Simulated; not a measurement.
**RuC (singlet): inputs that go wrong**

2 inputs are run for RuC (singlet) as typed; the log has to tell whether the result can be used and what must change.

The runs use an electronic-structure code, Gaussian basis; the settings change from run to run.

17 further runs of the same task are left out: 5 for a known fault of the program, 2 that didn't finish, 10 set aside as unsound or not needed.

## (1) What is computed

The geometry is a PBE0/def2-TZVP stationary point (not a proven minimum) of the parent state, kept for this charge and spin. No spin-orbit coupling is included. Elements past krypton take def2 core potentials.

2 atoms, charge 0, spin multiplicity 1.

Atoms are counted from 1 here; the program's logs count them from 0.

Bond lengths: Ru1–C2 1.605 Å.

## (2) Try 1

Contents of in.yaml:

```yaml
crystal:
  periodic: [false, false, false]
  atoms:
    - {symbol: Ru, position_ang: [0.000000, 0.000000, 0.000000]}
    - {symbol: C, position_ang: [0.000000, 0.000000, 0.849578]}
basis:
  gaussian: {orbitals: def2-SVP, fitting: {mean_field: def2-universal-jkfit}}
magnetization: {spin_polarized: true, initial_magnetization: 0}
correlation: {method: mp2, electrons: outside_noble_gas}
```

Launch:

```bash
$ dft run in.yaml --threads 1 --pin off --events-out ev --progress --plain --max-ram 2393MiB
```

Standard output:

```text
Functional definition: HF
  name "HF"
  cite "Fock, Z. Phys. 61, 126 (1930) doi:10.1007/BF01340294"
  parent pbe
  exchange = exact_x
  correlation = 0
330 factors; integrals over basis functions are off by at most 5.1e-2 eV
mean field evaluation 1: about -3495.9535 eV, gradient 4.1e1 eV
mean field evaluation 2: about -3500.4588 eV, gradient 2.4e1 eV
mean field evaluation 4: about -3502.3541 eV, gradient 1.0e0 eV
mean field evaluation 8: about -3498.7330 eV, gradient 2.0e1 eV
mean field evaluation 16: about -3501.9080 eV, gradient 9.1e0 eV
mean field evaluation 32: about -3501.1488 eV, gradient 8.2e-2 eV
mean field -3502.36157003 eV, -128.7094137126 hartree, gradient 1.4e-6 eV, S^2 0.000000; 5 other end points of the search recorded, 0 dependent functions left out
5 core orbitals not correlated: weight in the atoms' cores, before any rotation towards them, 0.970 or more for the frozen orbitals, at most 0.027 for the correlated occupied ones
reference -3502.36157003 eV, -128.7094137126 hartree; 6, 6 occupied and 34, 34 virtual orbitals, 330 factors
second order -7.54084677 eV of doubles, -0.00000000 eV of singles
Total energy: -3509.90241680 eV, -128.9865347199 hartree
```

Run time: 0.6 s. Hardware: 1 thread of Arm Neoverse V1, shared host.

What is wrong: The run converged, which proves nothing about the input. The coordinates are scaled by the bohr-ångström factor. The shortest distance is 0.85 Å, against 1.61 Å in the geometry of step 1. Its energy belongs to another geometry. Fix: restore the coordinates in ångström.

## (3) Try 2

Contents of in.yaml:

```yaml
crystal:
  periodic: [false, false, false]
  atoms:
    - {symbol: Ru, position_ang: [0.000000, 0.000000, 0.000000]}
    - {symbol: C, position_ang: [0.000000, 0.000000, 1.605400]}
basis:
  gaussian: {orbitals: def2-SVP}
magnetization: {spin_polarized: false, initial_magnetization: 1}
correlation: {method: mp2, electrons: outside_noble_gas}
output: {forces: true}
```

The command is unchanged.

Standard output:

```text
Error: a molecule whose nuclei and cores have a total charge of 22 cannot have a net charge of 0 together with 1 unpaired electrons
```

It took 0.03 s on 1 thread of Arm Neoverse V1, shared host.

What is wrong: The run was refused. The number of unpaired electrons doesn't fit the electron count. To mend it, make charge and initial_magnetization agree.

## (4) Summary

```
try                 level      ended                                                            cause    time
  1   MP2 on UHF/def2-SVP  converged           the coordinates are scaled by the bohr-ångström factor   0.6 s
  2  MP2 on ROHF/def2-SVP    refused  the number of unpaired electrons doesn't fit the electron count  0.03 s
```

1 converged, 1 refused. The input that converges on a wrong geometry or spin is the dangerous one: no error points at it, so geometry and ⟨S²⟩ have to be checked.
